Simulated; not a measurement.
# GaP: the cost of one run

Method: DFT PBEsol, scalar-relativistic, plane waves, PAW.

## 1. The structure to begin with

It takes space group P6_3mc (No. 186, hexagonal). The conventional cell has a = 3.833 Å, b = 3.833 Å, c = 6.319 Å, α = 90.00°, β = 90.00°, γ = 120.00°. Ga (site symmetry 3m) has 4 P at 2.35 to 2.36 Å as nearest neighbours. Around P (site symmetry 3m) lie 4 Ga at 2.35 to 2.36 Å.

Structure file:

```
Ga P
1.0
     3.83313    0.00000    0.00000
    -1.91657    3.31959    0.00000
     0.00000    0.00000    6.31880
Ga P
2 2
Cartesian
  1.9166 1.1065 3.1598
  0.0000 2.2131 0.0004
  1.9166 1.1065 5.5222
  0.0000 2.2131 2.3628
```

It goes back to an entry of the Materials Project, which need not be the stable form.

This cell was relaxed beforehand with the same method: volume 20.10 Å³/atom, gap on the mesh 1.29 eV.

## 2. The scan

The energy is mapped over a normal mode and a strain (zone-centre modes of the cell shown) (x along [1 0 0], y along [1 2 0], z along [0 0 1] of the conventional cell).

The axes are (1) amplitude of mode 4 (74 cm⁻¹), largest displacement in the unstrained cell: 7 values from −0.176 Å; (2) equal normal strain along x, y and z: 7 values from −2.50 %.

Nothing else is relaxed (the pattern is fixed in fractional coordinates). Energies count from the relaxed high-symmetry cell. Points are written as (first, second).

The modes come from a phonon run on the reference cell, made beforehand.

The patterns, per unit of each coordinate (Å):

| atom | x1 | y1 | z1 |
| --- | --- | --- | --- |
| Ga1 | 1.000 | 0.000 | 0.000 |
| Ga2 | -1.000 | 0.000 | 0.000 |
| P3 | -0.910 | 0.000 | 0.000 |
| P4 | 0.910 | 0.000 | 0.000 |

## 3. The run at (−0.176 Å, −2.50 %)

The input, input.yaml:

```yaml
crystal:
  lattice:
    - [3.7373025666, 0.0, 0.0]
    - [-1.8686512833, 3.2365989643, 0.0]
    - [0.0, 0.0, 6.1608270782]
  atoms:
    - { symbol: Ga, position: [0.6207511977, 0.3333333333, 0.5000605431] }
    - { symbol: Ga, position: [0.3792488023, 0.6666666667, 6.05431e-05] }
    - { symbol: P, position: [0.7084518827, 0.3333333333, 0.8739394569] }
    - { symbol: P, position: [0.2915481173, 0.6666666667, 0.3739394569] }
basis:
  ecutwfc: 420
kpoints:
  mp_grid: { grid: [9, 9, 4] }
hamiltonian:
  xc: pbesol
  pseudopotentials: { kind: paw, paw: { folder: soft_1 } }
scf:
  occupations: { method: gaussian, width: 0.05 }
output:
  forces: true
  stress: true
  eigenvalues: true
  write_density: true
  write_potential: true
  elf: true
  volumetric_format: npy
```

The run is started by

```bash
$ dft run input.yaml --threads 1 --pin off --max-ram 2048MiB --backend cpu --events-out ev --progress --plain --runs-dir out
```

What time and memory should one allow on 1 thread of Arm Neoverse N1, shared host?

About 54 s, with a peak of 0.45 GiB.
